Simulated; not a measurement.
# C₁₀H₂₂: one molecule under many settings

How do the results and run time of C₁₀H₂₂ respond when the settings are drawn wide?

Program: an electronic-structure code, Gaussian basis. Level of theory: the settings change from run to run. These are calculated values, not measurements.

## 1. The molecule

The geometry comes from an earlier relaxation with PBE-D4/def2-SVP; it is a stationary point, not always the lowest conformer.

SMILES `CCCCCCCCCC`, 32 atoms, charge 0, spin multiplicity 1.

Atoms are counted from 1 here; the program's logs count them from 0.

Bond lengths: C1–C2 1.529 Å, C1–H11 1.110 Å, C1–H12 1.109 Å, C1–H13 1.110 Å, C2–C3 1.532 Å, C2–H14 1.113 Å, C2–H15 1.113 Å, C3–C4 1.531 Å, C3–H16 1.114 Å, C3–H17 1.114 Å, C4–C5 1.533 Å, C4–H18 1.113 Å, C4–H19 1.114 Å, C5–C6 1.535 Å, C5–H20 1.114 Å, C5–H21 1.113 Å, C6–C7 1.534 Å, C6–H22 1.113 Å and more. Angles: C2–C1–H11 111.3°, C2–C1–H12 111.9°, C2–C1–H13 111.3°, H11–C1–H12 107.5°, H11–C1–H13 107.1°, H12–C1–H13 107.5°, C1–C2–C3 113.6°, C1–C2–H14 109.7°, C1–C2–H15 109.7°, C3–C2–H14 109.1°, C3–C2–H15 109.1°, H14–C2–H15 105.5°, C2–C3–C4 114.0°, C2–C3–H16 109.2°, C2–C3–H17 109.3°, C4–C3–H16 109.3°, C4–C3–H17 109.3°, H16–C3–H17 105.4° and more.

## 2. HF/6-31G

Set apart from the defaults: a point charge of 0.50 e beside it, relativity set to scalar, the search for lower states set to off.

Contents of in.yaml:

```yaml
crystal:
  periodic: [false, false, false]
  atoms:
    - {symbol: C, position_ang: [5.337187, -0.242383, 0.600051]}
    - {symbol: C, position_ang: [3.836614, -0.312979, 0.886029]}
    - {symbol: C, position_ang: [2.969627, 0.233188, -0.252652]}
    - {symbol: C, position_ang: [1.465207, 0.170220, 0.024786]}
    - {symbol: C, position_ang: [0.607008, 0.708210, -1.125439]}
    - {symbol: C, position_ang: [-0.902544, 0.731411, -0.850300]}
    - {symbol: C, position_ang: [-1.536965, -0.652188, -0.656057]}
    - {symbol: C, position_ang: [-3.067460, -0.643289, -0.543962]}
    - {symbol: C, position_ang: [-3.622528, 0.084145, 0.686679]}
    - {symbol: C, position_ang: [-5.145928, 0.005527, 0.796595]}
    - {symbol: H, position_ang: [5.602634, -0.824472, -0.307535]}
    - {symbol: H, position_ang: [5.937110, -0.644329, 1.441577]}
    - {symbol: H, position_ang: [5.665708, 0.803844, 0.425482]}
    - {symbol: H, position_ang: [3.606222, 0.247657, 1.819782]}
    - {symbol: H, position_ang: [3.543664, -1.366931, 1.092653]}
    - {symbol: H, position_ang: [3.194703, -0.329349, -1.187766]}
    - {symbol: H, position_ang: [3.261544, 1.287566, -0.464072]}
    - {symbol: H, position_ang: [1.183449, -0.882580, 0.248919]}
    - {symbol: H, position_ang: [1.236724, 0.744365, 0.952126]}
    - {symbol: H, position_ang: [0.804053, 0.103976, -2.040699]}
    - {symbol: H, position_ang: [0.945105, 1.739765, -1.369935]}
    - {symbol: H, position_ang: [-1.095923, 1.364992, 0.043912]}
    - {symbol: H, position_ang: [-1.415331, 1.241192, -1.696464]}
    - {symbol: H, position_ang: [-1.112267, -1.139073, 0.250091]}
    - {symbol: H, position_ang: [-1.242224, -1.300621, -1.511354]}
    - {symbol: H, position_ang: [-3.434531, -1.693905, -0.531606]}
    - {symbol: H, position_ang: [-3.500642, -0.185941, -1.463384]}
    - {symbol: H, position_ang: [-3.157169, -0.346123, 1.602273]}
    - {symbol: H, position_ang: [-3.309864, 1.150946, 0.665859]}
    - {symbol: H, position_ang: [-5.492239, -1.047485, 0.863223]}
    - {symbol: H, position_ang: [-5.523376, 0.538795, 1.692623]}
    - {symbol: H, position_ang: [-5.637559, 0.455850, -0.091436]}
basis:
  gaussian: {orbitals: 6-31G, point_charges: [{charge: 0.50, position_ang: [9.785, 0.940, 0.466]}]}
hamiltonian: {xc: {name: HF}, pseudopotentials: {relativity: scalar}}
scf: {lower_state_search: off}
output: {forces: true}
```

Launch:

```sh
dft run in.yaml --threads 4 --pin off --events-out ev --progress --plain --max-ram 9574MiB
```

Standard output:

```text
Functional definition: HF
  name "HF"
  cite "Fock, Z. Phys. 61, 126 (1930) doi:10.1007/BF01340294"
  parent pbe
  exchange = exact_x
  correlation = 0
these checks for a lower state are left out or cut short: stability, starts, cluster_reference, orbital_swaps, neighbouring_geometries, increment
1974 factors; integrals over basis functions are off by at most 1.8e-4 eV
mean field evaluation 1: about -10648.2009 eV, gradient 3.8e1 eV
mean field evaluation 2: about -10648.1852 eV, gradient 3.8e1 eV
mean field evaluation 4: about -10652.5345 eV, gradient 3.7e0 eV
mean field evaluation 8: about -10652.5737 eV, gradient 9.4e-3 eV
mean field -10652.57371773 eV, -391.4748635529 hartree, gradient 7.0e-6 eV, S^2 0.000000; 0 other end points of the search recorded, 0 dependent functions left out
the calculation of the forces begins
reference -10652.57371773 eV, -391.4748635529 hartree; 41, 41 occupied and 93, 93 virtual orbitals, 1974 factors
Total energy: -10652.57371773 eV, -391.4748635529 hartree
Relativity: scalar
Atom 0 at     5.337187    -0.242383     0.600051 Å, force     0.900650     0.047486    -0.262673 eV/Å
Atom 1 at     3.836614    -0.312979     0.886029 Å, force    -0.527628    -0.385715     0.931940 eV/Å
Atom 2 at     2.969627     0.233188    -0.252652 Å, force     0.453236     0.429003    -0.989843 eV/Å
Atom 3 at     1.465207     0.170220     0.024786 Å, force    -0.417382    -0.430949     0.992384 eV/Å
Atom 4 at     0.607008     0.708210    -1.125439 Å, force     0.463707     0.257217    -0.939258 eV/Å
Atom 5 at    -0.902544     0.731411    -0.850300 Å, force    -0.562140     0.877292     0.133284 eV/Å
Atom 6 at    -1.536965    -0.652188    -0.656057 Å, force     0.585274    -0.863455     0.110392 eV/Å
Atom 7 at    -3.067460    -0.643289    -0.543962 Å, force    -0.670037    -0.388810    -0.736046 eV/Å
Atom 8 at    -3.622528     0.084145     0.686679 Å, force     0.673223     0.517211     0.698018 eV/Å
Atom 9 at    -5.145928     0.005527     0.796595 Å, force    -0.904482    -0.102432    -0.006890 eV/Å
Atom 10 at     5.602634    -0.824472    -0.307535 Å, force    -0.231702     0.410154     0.681252 eV/Å
Atom 11 at     5.937110    -0.644329     1.441577 Å, force    -0.490407     0.265749    -0.577828 eV/Å
Atom 12 at     5.665708     0.803844     0.425482 Å, force    -0.289292    -0.722924     0.137897 eV/Å
Atom 13 at     3.606222     0.247657     1.819782 Å, force     0.224410    -0.410717    -0.723488 eV/Å
Atom 14 at     3.543664    -1.366931     1.092653 Å, force     0.285336     0.805200    -0.182672 eV/Å
Atom 15 at     3.194703    -0.329349    -1.187766 Å, force    -0.178895     0.389286     0.716543 eV/Å
Atom 16 at     3.261544     1.287566    -0.464072 Å, force    -0.227167    -0.775353     0.191886 eV/Å
Atom 17 at     1.183449    -0.882580     0.248919 Å, force     0.242289     0.817397    -0.208276 eV/Å
Atom 18 at     1.236724     0.744365     0.952126 Å, force     0.185159    -0.403162    -0.708978 eV/Å
Atom 19 at     0.804053     0.103976    -2.040699 Å, force    -0.163528     0.440844     0.693397 eV/Å
Atom 20 at     0.945105     1.739765    -1.369935 Å, force    -0.282987    -0.750925     0.201041 eV/Å
Atom 21 at    -1.095923     1.364992     0.043912 Å, force     0.179675    -0.498384    -0.692795 eV/Å
Atom 22 at    -1.415331     1.241192    -1.696464 Å, force     0.422863    -0.388460     0.614204 eV/Å
Atom 23 at    -1.112267    -1.139073     0.250091 Å, force    -0.360673     0.384412    -0.683807 eV/Å
Atom 24 at    -1.242224    -1.300621    -1.511354 Å, force    -0.253220     0.484679     0.618531 eV/Å
Atom 25 at    -3.434531    -1.693905    -0.531606 Å, force     0.310750     0.784122     0.003012 eV/Å
Atom 26 at    -3.500642    -0.185941    -1.463384 Å, force     0.340347    -0.336730     0.696572 eV/Å
Atom 27 at    -3.157169    -0.346123     1.602273 Å, force    -0.389162     0.300965    -0.680121 eV/Å
Atom 28 at    -3.309864     1.150946     0.665859 Å, force    -0.300470    -0.824617     0.006596 eV/Å
Atom 29 at    -5.492239    -1.047485     0.863223 Å, force     0.281460     0.802140    -0.032463 eV/Å
Atom 30 at    -5.523376     0.538795     1.692623 Å, force     0.323609    -0.402957    -0.680173 eV/Å
Atom 31 at    -5.637559     0.455850    -0.091436 Å, force     0.390196    -0.323892     0.678605 eV/Å
Dipole moment:    -0.136152    -0.016224    -0.001777 e Å
Checks for a lower state left out: stability, starts, cluster_reference, orbital_swaps, neighbouring_geometries, increment
```

Run time: 2.6 s. Hardware: 4 threads of Arm Neoverse V1, shared host.

Largest force 1.170 eV/Å, dipole 0.66 D.

## 3. LC-wPBE/def2-SVP

Changes to in.yaml since step 2:

```diff
@@ -36,5 +36,4 @@
 basis:
-  gaussian: {orbitals: 6-31G, point_charges: [{charge: 0.50, position_ang: [9.785, 0.940, 0.466]}]}
-hamiltonian: {xc: {name: HF}, pseudopotentials: {relativity: scalar}}
-scf: {lower_state_search: off}
-output: {forces: true}
+  gaussian: {orbitals: def2-SVP}
+hamiltonian: {xc: {name: LC-wPBE}}
+scf: {omitted_lower_state_checks: [starts]}
```

Same command.

Standard output:

```text
Functional definition: LC-wPBE
  name "LC-wPBE"
  cite "Vydrov & Scuseria, J. Chem. Phys. 125, 234109 (2006) doi:10.1063/1.2409292"
  cite "Heyd & Scuseria, J. Chem. Phys. 120, 7274 (2004) doi:10.1063/1.1668634"
  cite "Ernzerhof & Perdew, J. Chem. Phys. 109, 3313 (1998) doi:10.1063/1.476928"
  cite "Perdew, Burke & Ernzerhof, Phys. Rev. Lett. 77, 3865 (1996) doi:10.1103/PhysRevLett.77.3865"
  parent pbe
  parameter omega = 0.4/bohr
  exchange = pbe_x_sr(omega) + exact_x_lr(omega)
  correlation = pbe_c
these checks for a lower state are left out or cut short: starts
2856 factors; their error is unknown
922 factors; integrals over basis functions are off by at most 1.7e-5 eV
mean field evaluation 1: about -10709.9897 eV, gradient 5.0e1 eV
mean field evaluation 2: about -10714.2139 eV, gradient 3.1e1 eV
mean field evaluation 4: about -10716.5995 eV, gradient 6.7e-1 eV
mean field evaluation 8: about -10716.4840 eV, gradient 5.5e-1 eV
mean field evaluation 16: about -10716.4847 eV, gradient 1.4e-5 eV
mean field -10716.48466226 eV, -393.8235474438 hartree, gradient 1.4e-5 eV, S^2 0.000000; 0 other end points of the search recorded, 0 dependent functions left out
reference -10716.48466227 eV, -393.8235474442 hartree; 41, 41 occupied and 209, 209 virtual orbitals, 2856 factors
Total energy: -10716.48466227 eV, -393.8235474442 hartree
Checks for a lower state left out: starts
```

Run time: 5.5 s. Hardware: 4 threads of Arm Neoverse V1, shared host.

## 4. B3LYP/def2-SVPD

Set apart from the defaults: atoms shaken by 0.15 Å.

Contents of in.yaml:

```yaml
crystal:
  periodic: [false, false, false]
  atoms:
    - {symbol: C, position_ang: [5.362215, -0.507887, 0.689907]}
    - {symbol: C, position_ang: [3.987136, -0.294973, 0.968748]}
    - {symbol: C, position_ang: [2.890650, 0.250808, -0.075698]}
    - {symbol: C, position_ang: [1.546633, 0.154080, -0.050674]}
    - {symbol: C, position_ang: [0.594121, 0.766923, -1.266713]}
    - {symbol: C, position_ang: [-1.063874, 0.880395, -1.114100]}
    - {symbol: C, position_ang: [-1.476619, -0.752048, -0.620164]}
    - {symbol: C, position_ang: [-3.167423, -0.761800, -0.857907]}
    - {symbol: C, position_ang: [-3.326441, -0.066082, 0.776021]}
    - {symbol: C, position_ang: [-4.921890, -0.053480, 0.760654]}
    - {symbol: H, position_ang: [5.633405, -0.871040, -0.344918]}
    - {symbol: H, position_ang: [5.882238, -0.439401, 1.379976]}
    - {symbol: H, position_ang: [5.821040, 0.774656, 0.725632]}
    - {symbol: H, position_ang: [3.792792, 0.424871, 1.810051]}
    - {symbol: H, position_ang: [3.353101, -1.162515, 1.189236]}
    - {symbol: H, position_ang: [3.167871, -0.233779, -1.135812]}
    - {symbol: H, position_ang: [3.255995, 1.292492, -0.393937]}
    - {symbol: H, position_ang: [1.402048, -1.030636, 0.182950]}
    - {symbol: H, position_ang: [1.179789, 0.586027, 0.907520]}
    - {symbol: H, position_ang: [0.794928, 0.196497, -1.936486]}
    - {symbol: H, position_ang: [1.120726, 1.809790, -1.181406]}
    - {symbol: H, position_ang: [-0.864852, 1.433650, 0.393540]}
    - {symbol: H, position_ang: [-1.455765, 1.292491, -1.817393]}
    - {symbol: H, position_ang: [-1.363754, -0.914105, 0.153913]}
    - {symbol: H, position_ang: [-1.347613, -1.330187, -1.713945]}
    - {symbol: H, position_ang: [-3.408325, -1.664250, -0.501798]}
    - {symbol: H, position_ang: [-3.771157, -0.092645, -1.344908]}
    - {symbol: H, position_ang: [-3.006815, -0.414987, 1.297453]}
    - {symbol: H, position_ang: [-3.574179, 1.316039, 0.760139]}
    - {symbol: H, position_ang: [-5.426042, -1.059240, 0.977866]}
    - {symbol: H, position_ang: [-5.430109, 0.486514, 1.670958]}
    - {symbol: H, position_ang: [-5.238667, 0.468077, -0.049875]}
basis:
  gaussian: {orbitals: def2-SVPD}
hamiltonian: {xc: {name: B3LYP}}
scf: {omitted_lower_state_checks: [starts]}
output: {forces: true}
```

Launched as before.

Standard output:

```text
Functional definition: B3LYP
  name "B3LYP"
  cite "Stephens, Devlin, Chabalowski & Frisch, J. Phys. Chem. 98, 11623 (1994) doi:10.1021/j100096a001"
  cite "Becke, Phys. Rev. A 38, 3098 (1988) doi:10.1103/PhysRevA.38.3098"
  cite "Lee, Yang & Parr, Phys. Rev. B 37, 785 (1988) doi:10.1103/PhysRevB.37.785"
  cite "Vosko, Wilk & Nusair, Can. J. Phys. 58, 1200 (1980) doi:10.1139/p80-159"
  parameter a0 = 0.2
  parameter ax = 0.72
  parameter ac = 0.81
  exchange = (1 - a0 - ax)*slater_x + ax*b88_x + a0*exact_x
  correlation = (1 - ac)*vwn_rpa_c + ac*lyp_c
these checks for a lower state are left out or cut short: starts
3098 factors; their error is unknown
mean field evaluation 1: about -10673.1126 eV, gradient 9.6e1 eV
mean field evaluation 2: about -10649.1336 eV, gradient 1.3e2 eV
mean field evaluation 4: about -10697.6992 eV, gradient 1.1e1 eV
mean field evaluation 8: about -10698.0118 eV, gradient 2.9e-1 eV
mean field evaluation 16: about -10697.9037 eV, gradient 4.2e-3 eV
mean field -10697.90373295 eV, -393.1407108862 hartree, gradient 4.8e-5 eV, S^2 0.000000; 0 other end points of the search recorded, 0 dependent functions left out
the calculation of the forces begins
reference -10697.90420825 eV, -393.1407283533 hartree; 41, 41 occupied and 335, 335 virtual orbitals, 3098 factors
Total energy: -10697.90420825 eV, -393.1407283533 hartree
Atom 0 at     5.362215    -0.507887     0.689907 Å, force    -5.660830     4.698519   -13.795037 eV/Å
Atom 1 at     3.987136    -0.294973     0.968748 Å, force    -6.932560     0.825309     1.047753 eV/Å
Atom 2 at     2.890650     0.250808    -0.075698 Å, force    10.055527     2.121772    -6.008654 eV/Å
Atom 3 at     1.546633     0.154080    -0.050674 Å, force    -8.538749    -3.301073     3.040168 eV/Å
Atom 4 at     0.594121     0.766923    -1.266713 Å, force    -1.596115     8.077845    10.566759 eV/Å
Atom 5 at    -1.063874     0.880395    -1.114100 Å, force    10.546031    -8.599590    15.901492 eV/Å
Atom 6 at    -1.476619    -0.752048    -0.620164 Å, force    -7.456507     8.578387   -33.219610 eV/Å
Atom 7 at    -3.167423    -0.761800    -0.857907 Å, force     6.270574     3.409299     7.379748 eV/Å
Atom 8 at    -3.326441    -0.066082     0.776021 Å, force   -27.929635    27.384014   -38.522462 eV/Å
Atom 9 at    -4.921890    -0.053480     0.760654 Å, force    -0.102604    -2.658582     6.600554 eV/Å
Atom 10 at     5.633405    -0.871040    -0.344918 Å, force     0.147821    -0.138974     1.490456 eV/Å
Atom 11 at     5.882238    -0.439401     1.379976 Å, force     9.573664    -1.768503    12.630602 eV/Å
Atom 12 at     5.821040     0.774656     0.725632 Å, force    -1.191380    -2.306350    -1.462251 eV/Å
Atom 13 at     3.792792     0.424871     1.810051 Å, force     0.584640    -0.758149    -0.077684 eV/Å
Atom 14 at     3.353101    -1.162515     1.189236 Å, force     0.788449    -1.015955     0.894925 eV/Å
Atom 15 at     3.167871    -0.233779    -1.135812 Å, force     0.059419     0.321409     1.671113 eV/Å
Atom 16 at     3.255995     1.292492    -0.393937 Å, force    -0.491185    -0.486321     0.734774 eV/Å
Atom 17 at     1.402048    -1.030636     0.182950 Å, force    -0.605602     2.115758    -0.801237 eV/Å
Atom 18 at     1.179789     0.586027     0.907520 Å, force    -0.414055     0.160689    -0.113131 eV/Å
Atom 19 at     0.794928     0.196497    -1.936486 Å, force     2.806768    -6.483305    -9.529132 eV/Å
Atom 20 at     1.120726     1.809790    -1.181406 Å, force    -1.221124    -1.452609    -1.470359 eV/Å
Atom 21 at    -0.864852     1.433650     0.393540 Å, force    -1.424618    -0.554283    -4.227461 eV/Å
Atom 22 at    -1.455765     1.292491    -1.817393 Å, force    -5.594095     5.443991    -8.427846 eV/Å
Atom 23 at    -1.363754    -0.914105     0.153913 Å, force     4.653011    -5.936068    24.068382 eV/Å
Atom 24 at    -1.347613    -1.330187    -1.713945 Å, force     1.409670     0.479436     3.675181 eV/Å
Atom 25 at    -3.408325    -1.664250    -0.501798 Å, force    -1.982253    -4.011103     0.046852 eV/Å
Atom 26 at    -3.771157    -0.092645    -1.344908 Å, force    -1.001918     1.142755    -2.297976 eV/Å
Atom 27 at    -3.006815    -0.414987     1.297453 Å, force    21.970446   -22.893722    35.250811 eV/Å
Atom 28 at    -3.574179     1.316039     0.760139 Å, force     2.893883    -3.947915     0.226292 eV/Å
Atom 29 at    -5.426042    -1.059240     0.977866 Å, force     0.582173     0.677565    -1.234538 eV/Å
Atom 30 at    -5.430109     0.486514     1.670958 Å, force     1.145688    -0.292449    -1.165941 eV/Å
Atom 31 at    -5.238667     0.468077    -0.049875 Å, force    -1.344536     1.168204    -2.872541 eV/Å
Dipole moment:    -0.041392    -0.085643    -0.064322 e Å
Checks for a lower state left out: starts
```

Run time: 21 s. Hardware: 4 threads of Arm Neoverse V1, shared host; peak memory 1.4 GiB.

Largest force 54.899 eV/Å, dipole 0.55 D.

(Part 1 of 2 ends here.)
